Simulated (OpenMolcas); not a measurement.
# W²⁺ among point charges: CASSCF levels and susceptibility

How does a field of 5 point charges split the states of W²⁺, and what χT follows?

Method: state-averaged CASSCF, spin-orbit coupling by RASSI with atomic mean-field integrals. Code: OpenMolcas 26.06.

1 further run of the same task is left out (it didn't finish).

## 1. Starting point

| Quantity | Value |
| --- | --- |
| Species | W²⁺ (tungsten, Z = 74, 72 electrons) |
| Basis | ANO-RCC-VDZP [7s6p4d2f1g], 68 functions |
| Scalar Hamiltonian | DKH2, point nucleus |
| Inactive shells | 1s 2s 2p 3s 3p 3d 4s 4p 4d 4f 5s 5p |
| Active space | 4 electrons in 5 orbitals (5d) |
| Some configurations of this space | 5d⁴ |
| Orbitals | optimised for each spin and parity, averaged over all roots |

Outer shells as boxes (Hund's rule):

5d4
```
5d [↑ ][↑ ][↑ ][↑ ][  ]
```

The ion sits among 5 point charges of -2 e arranged as a square pyramid (C4v), 2.04 Å from the ion, with the axial distance 1.836 Å. The active orbitals were held to one l.

The work runs as a chain of OpenMolcas steps in one folder; each step below is one input file. Labels, J, g values, rates, χT and fits are worked out afterwards by a script from the matrices that RASSI stores.

## 2. GATEWAY and SEWARD: basis and integrals

a.inp reads:

```
&GATEWAY
Coord
1

W 0.0 0.0 0.0
Basis=ANO-RCC-VDZP
Group=NoSym
NoMove
AngMom=0.0 0.0 0.0
AMFI
XField
5 Angstrom 0
2.040000 0.000000 0.000000 -2.000000
0.000000 2.040000 0.000000 -2.000000
-2.040000 0.000000 0.000000 -2.000000
0.000000 -2.040000 0.000000 -2.000000
0.000000 0.000000 1.836000 -2.000000
&SEWARD
```

On the command line:

```bash
$ OMP_NUM_THREADS=1 MOLCAS_MEM=1689 MOLCAS_PROJECT=a pymolcas a.inp > a.log
```

The program printed:

```text
Basis set label: W.ANO-RCC...7S6P4D2F1G.

      Electronic valence basis set:
      ------------------
      Associated Effective Charge  74.000000 au
      Associated Actual Charge     74.000000 au
      Nuclear Model: Point charge

      Shell  nPrim  nBasis  Cartesian Spherical Contaminant
         s      24       7        X
         p      21       6        X
         d      15       4                 X
         f      11       2                 X
         g       4       1                 X
                  Relativistic Douglas-Kroll-Hess integrals:
                    - DKH order of Hamiltonian: 2
                    - DKH order of Properties : 0
                  Atomic mean-field integrals
```

## 3. CASSCF: quintets, 5 roots

a.inp reads:

```
&RASSCF
FileOrb=start.orb
Symmetry=1
Spin=5
nActEl=4 0 0
Inactive=34
Ras2=5
CIRoot=5 5 1
SDav=5
CIMx=300
Iter=120 100
PrWF=0.3
OrbListing=Nothing
MaxOrb=0
SupSym
1
20 10 11 12 13 14 19 20 21 22 23 35 36 37 38 39 48 49 50 51 52
>>> COPY $Project.JobIph JOB001
```

On the command line:

```bash
$ OMP_NUM_THREADS=1 MOLCAS_MEM=1689 MOLCAS_PROJECT=a pymolcas a.inp > a.log
```

start.orb holds the contracted functions of the basis, ordered by shell, or the orbitals of the step before.

The program printed:

```text
Wave function specifications:
      -----------------------------

      Number of closed shell electrons          68
      Number of electrons in active shells       4
      Max number of holes in RAS1 space          0
      Max nr of electrons in RAS3 space          0
      Number of inactive orbitals               34
      Number of active orbitals                  5
      Number of secondary orbitals              29
      Spin quantum number                      2.0
      State symmetry                             1
Orbital specifications:
      -----------------------

      Symmetry species                           1
                                                 a
      Frozen orbitals                            0
      Inactive orbitals                         34
      Active orbitals                            5
      RAS1 orbitals                              0
      RAS2 orbitals                              5
      RAS3 orbitals                              0
      Secondary orbitals                        29
      Deleted orbitals                           0
      Number of basis functions                 68
      Number of CSFs                             5
      Number of root(s) required                 5
      Iter CI   SX   CI       RASSCF       Energy    max ROT     max BLB   max BLB  Level Ln srch  Step   QN
          iter iter root      energy       change     param      element    value   shift minimum  type update
 Nr of preliminary CI iterations:   1
      Total energies have been shifted. Add               -16000.00 au
        1   1    8    0  -131.93637259    0.00E+00   1.54E-01*  39  52 1  1.16E-01*  0.00   0.00    SX    NO
        2   1    7    0  -131.96916136   -3.28E-02*  3.80E-02   28  57 1 -5.91E-02*  0.00   0.00    SX    NO
        3   1    7    0  -131.97028784   -1.13E-03*  2.21E-02   25  54 1  6.55E-02*  0.00   0.00    SX    NO
        4   1    7    0  -131.97023391    5.39E-05*  2.00E-02   27  56 1 -6.71E-02*  0.00   0.00    SX    NO
        5   1    7    0  -131.97006380    1.70E-04*  1.29E-02   25  54 1  6.99E-02*  0.00   0.49    SX   YES
        6   1    7    0  -131.97274349   -2.68E-03*  3.20E-03   27  56 1 -2.25E-02*  0.00   0.76    QN   YES
        7   1    5    0  -131.97305644   -3.13E-04* -3.59E-05   34  47 1  1.31E-04*  0.00   1.00    QN   YES
        8   1    4    0  -131.97305645   -1.28E-08*  4.93E-06   34  47 1  1.24E-05   0.00   1.04    QN   YES
        9   1    3    0  -131.97305645   -1.40E-10   1.50E-06   37  50 1  9.96E-07   0.00   1.00    QN   YES
      Convergence after  9 iterations
       10   1    3    0  -131.97305645   -1.64E-11   1.50E-06   34  47 1 -1.47E-07   0.00   1.00    QN   YES
      Natural orbitals and occupation numbers for root  1
      sym 1:   1.000000   1.000000   1.000000   1.000000   0.000000
      Natural orbitals and occupation numbers for root  2
      sym 1:   1.000000   1.000000  -0.000000   1.000000   1.000000
      Natural orbitals and occupation numbers for root  3
      sym 1:  -0.000000   1.000000   1.000000   1.000000   1.000000
::    RASSCF root number  1 Total energy: -16132.05778850
::    RASSCF root number  2 Total energy: -16132.00253938
::    RASSCF root number  3 Total energy: -16131.96136405
::    RASSCF root number  4 Total energy: -16131.92179517
::    RASSCF root number  5 Total energy: -16131.92179517
```

## 4. CASSCF: triplets, 45 roots

a.inp reads:

```
&RASSCF
FileOrb=start.orb
Symmetry=1
Spin=3
nActEl=4 0 0
Inactive=34
Ras2=5
CIRoot=45 45 1
SDav=45
CIMx=300
Iter=120 100
PrWF=0.3
OrbListing=Nothing
MaxOrb=0
SupSym
1
20 10 11 12 13 14 19 20 21 22 23 35 36 37 38 39 48 49 50 51 52
>>> COPY $Project.JobIph JOB002
```

On the command line:

```bash
$ OMP_NUM_THREADS=1 MOLCAS_MEM=1689 MOLCAS_PROJECT=a pymolcas a.inp > a.log
```

The program printed:

```text
Wave function specifications:
      -----------------------------

      Number of closed shell electrons          68
      Number of electrons in active shells       4
      Max number of holes in RAS1 space          0
      Max nr of electrons in RAS3 space          0
      Number of inactive orbitals               34
      Number of active orbitals                  5
      Number of secondary orbitals              29
      Spin quantum number                      1.0
      State symmetry                             1
Orbital specifications:
      -----------------------

      Symmetry species                           1
                                                 a
      Frozen orbitals                            0
      Inactive orbitals                         34
      Active orbitals                            5
      RAS1 orbitals                              0
      RAS2 orbitals                              5
      RAS3 orbitals                              0
      Secondary orbitals                        29
      Deleted orbitals                           0
      Number of basis functions                 68
      Number of CSFs                            45
      Number of root(s) required                45
      Iter CI   SX   CI       RASSCF       Energy    max ROT     max BLB   max BLB  Level Ln srch  Step   QN
          iter iter root      energy       change     param      element    value   shift minimum  type update
 Nr of preliminary CI iterations:   1
      Total energies have been shifted. Add               -16000.00 au
        1   1    4    0  -131.88162528    0.00E+00  -1.47E-02   39  52 1 -1.11E-02*  0.00   0.00    SX    NO
        2   1    7    0  -131.88206525   -4.40E-04*  5.62E-03   34  46 1 -8.90E-03*  0.00   0.00    SX    NO
        3   1    7    0  -131.88208225   -1.70E-05*  3.95E-03   27  54 1 -1.02E-02*  0.00   0.00    SX    NO
        4   1    7    0  -131.88207868    3.57E-06*  3.60E-03   27  54 1  1.09E-02*  0.00   0.00    SX    NO
        5   1    7    0  -131.88207409    4.59E-06*  2.49E-03   27  54 1 -1.14E-02*  0.00   0.49    SX   YES
        6   1    6    0  -131.88214191   -6.78E-05*  7.03E-04   27  54 1  4.63E-03*  0.00   0.71    QN   YES
        7   1    4    0  -131.88215529   -1.34E-05*  6.34E-06   24  56 1  1.70E-05   0.00   1.00    QN   YES
        8   1    2    0  -131.88215529   -2.67E-10   7.03E-07   16  47 1  1.11E-06   0.00   0.96    QN   YES
      Convergence after  8 iterations
        9   1    2    0  -131.88215529    1.82E-12   7.03E-07   27  54 1 -2.61E-07   0.00   0.96    QN   YES
      Natural orbitals and occupation numbers for root  1
      sym 1:   0.021819   0.990060   1.009905   1.971000   0.007216
      Natural orbitals and occupation numbers for root  2
      sym 1:   0.007216   1.971000   0.990060   1.009905   0.021819
      Natural orbitals and occupation numbers for root  3
      sym 1:   0.067445   1.926984   0.999996   0.999996   0.005578
::    RASSCF root number  1 Total energy: -16132.06539547
::    RASSCF root number  2 Total energy: -16132.06539547
::    RASSCF root number  3 Total energy: -16132.02922035
::    RASSCF root number  4 Total energy: -16131.99364774
::    RASSCF root number  5 Total energy: -16131.99090108
::    RASSCF root number  6 Total energy: -16131.99090108
::    RASSCF root number  7 Total energy: -16131.99036317
::    RASSCF root number  8 Total energy: -16131.98643462
::    RASSCF root number  9 Total energy: -16131.97514679
::    RASSCF root number 10 Total energy: -16131.97055258
::    RASSCF root number 11 Total energy: -16131.97055258
::    RASSCF root number 12 Total energy: -16131.96548513
::    RASSCF root number 13 Total energy: -16131.94155360
::    RASSCF root number 14 Total energy: -16131.94155360
::    RASSCF root number 15 Total energy: -16131.93794070
::    RASSCF root number 16 Total energy: -16131.92983956
::    RASSCF root number 17 Total energy: -16131.92217292
::    RASSCF root number 18 Total energy: -16131.91460957
::    RASSCF root number 19 Total energy: -16131.91122147
::    RASSCF root number 20 Total energy: -16131.89088716
::    RASSCF root number 21 Total energy: -16131.89088716
::    RASSCF root number 22 Total energy: -16131.89009588
::    RASSCF root number 23 Total energy: -16131.88658651
::    RASSCF root number 24 Total energy: -16131.88531803
::    RASSCF root number 25 Total energy: -16131.87074713
::    RASSCF root number 26 Total energy: -16131.86411804
::    RASSCF root number 27 Total energy: -16131.86411804
::    RASSCF root number 28 Total energy: -16131.86172800
::    RASSCF root number 29 Total energy: -16131.85391243
::    RASSCF root number 30 Total energy: -16131.85217286
```

## 5. CASSCF: singlets, 50 roots

a.inp reads:

```
&RASSCF
FileOrb=start.orb
Symmetry=1
Spin=1
nActEl=4 0 0
Inactive=34
Ras2=5
CIRoot=50 50 1
SDav=50
CIMx=300
Iter=120 100
PrWF=0.3
OrbListing=Nothing
MaxOrb=0
SupSym
1
20 10 11 12 13 14 19 20 21 22 23 35 36 37 38 39 48 49 50 51 52
>>> COPY $Project.JobIph JOB003
```

On the command line:

```bash
$ OMP_NUM_THREADS=1 MOLCAS_MEM=1689 MOLCAS_PROJECT=a pymolcas a.inp > a.log
```

The program printed:

```text
Wave function specifications:
      -----------------------------

      Number of closed shell electrons          68
      Number of electrons in active shells       4
      Max number of holes in RAS1 space          0
      Max nr of electrons in RAS3 space          0
      Number of inactive orbitals               34
      Number of active orbitals                  5
      Number of secondary orbitals              29
      Spin quantum number                      0.0
      State symmetry                             1
Orbital specifications:
      -----------------------

      Symmetry species                           1
                                                 a
      Frozen orbitals                            0
      Inactive orbitals                         34
      Active orbitals                            5
      RAS1 orbitals                              0
      RAS2 orbitals                              5
      RAS3 orbitals                              0
      Secondary orbitals                        29
      Deleted orbitals                           0
      Number of basis functions                 68
      Number of CSFs                            50
      Number of root(s) required                50
      Iter CI   SX   CI       RASSCF       Energy    max ROT     max BLB   max BLB  Level Ln srch  Step   QN
          iter iter root      energy       change     param      element    value   shift minimum  type update
 Nr of preliminary CI iterations:   1
      Total energies have been shifted. Add               -16000.00 au
        1   1    4    0  -131.83696659    0.00E+00  -5.25E-03   39  52 1 -3.71E-03*  0.00   0.00    SX    NO
        2   1    6    0  -131.83707272   -1.06E-04*  2.19E-03   33  45 1 -4.38E-03*  0.00   0.00    SX    NO
        3   1    6    0  -131.83707698   -4.26E-06*  1.52E-03   27  54 1 -5.03E-03*  0.00   0.00    SX    NO
        4   1    6    0  -131.83707605    9.26E-07*  1.39E-03   27  54 1  5.42E-03*  0.00   0.00    SX    NO
        5   1    6    0  -131.83707479    1.26E-06*  9.65E-04   27  54 1 -5.67E-03*  0.00   0.49    SX   YES
        6   1    6    0  -131.83709165   -1.69E-05*  2.76E-04   27  54 1  2.37E-03*  0.00   0.71    QN   YES
        7   1    3    0  -131.83709516   -3.52E-06* -2.19E-06   32  47 1 -4.12E-06   0.00   1.00    QN   YES
        8   1    2    0  -131.83709516   -1.27E-11   3.26E-07   16  47 1  7.33E-07   0.00   0.56    QN   YES
      Convergence after  8 iterations
        9   1    2    0  -131.83709516    3.64E-12   3.26E-07   27  54 1 -1.05E-07   0.00   0.56    QN   YES
      Natural orbitals and occupation numbers for root  1
      sym 1:   1.925565   0.112948   0.029198   1.925565   0.006724
      Natural orbitals and occupation numbers for root  2
      sym 1:   1.930654   0.962072   0.012842   1.037329   0.057103
      Natural orbitals and occupation numbers for root  3
      sym 1:   1.930654   0.962072   0.057103   1.037329   0.012842
::    RASSCF root number  1 Total energy: -16132.05312180
::    RASSCF root number  2 Total energy: -16132.03234621
::    RASSCF root number  3 Total energy: -16132.03234621
::    RASSCF root number  4 Total energy: -16131.99863596
::    RASSCF root number  5 Total energy: -16131.99431138
::    RASSCF root number  6 Total energy: -16131.97803638
::    RASSCF root number  7 Total energy: -16131.96632638
::    RASSCF root number  8 Total energy: -16131.96632638
::    RASSCF root number  9 Total energy: -16131.95577968
::    RASSCF root number 10 Total energy: -16131.94669115
::    RASSCF root number 11 Total energy: -16131.93037549
::    RASSCF root number 12 Total energy: -16131.93031543
::    RASSCF root number 13 Total energy: -16131.92735707
::    RASSCF root number 14 Total energy: -16131.92735707
::    RASSCF root number 15 Total energy: -16131.90888373
::    RASSCF root number 16 Total energy: -16131.90888373
::    RASSCF root number 17 Total energy: -16131.90436795
::    RASSCF root number 18 Total energy: -16131.88625123
::    RASSCF root number 19 Total energy: -16131.87453768
::    RASSCF root number 20 Total energy: -16131.86819431
::    RASSCF root number 21 Total energy: -16131.86803599
::    RASSCF root number 22 Total energy: -16131.86434237
::    RASSCF root number 23 Total energy: -16131.85436732
::    RASSCF root number 24 Total energy: -16131.85197401
::    RASSCF root number 25 Total energy: -16131.85197401
::    RASSCF root number 26 Total energy: -16131.83930111
::    RASSCF root number 27 Total energy: -16131.82463242
::    RASSCF root number 28 Total energy: -16131.82371753
::    RASSCF root number 29 Total energy: -16131.82276671
::    RASSCF root number 30 Total energy: -16131.82276671
```

(Part 1 of 2 ends here.)

Timing: the OpenMolcas run behind this took 27 s of wall time on one thread of Arm Neoverse V1. The host was shared with other jobs.
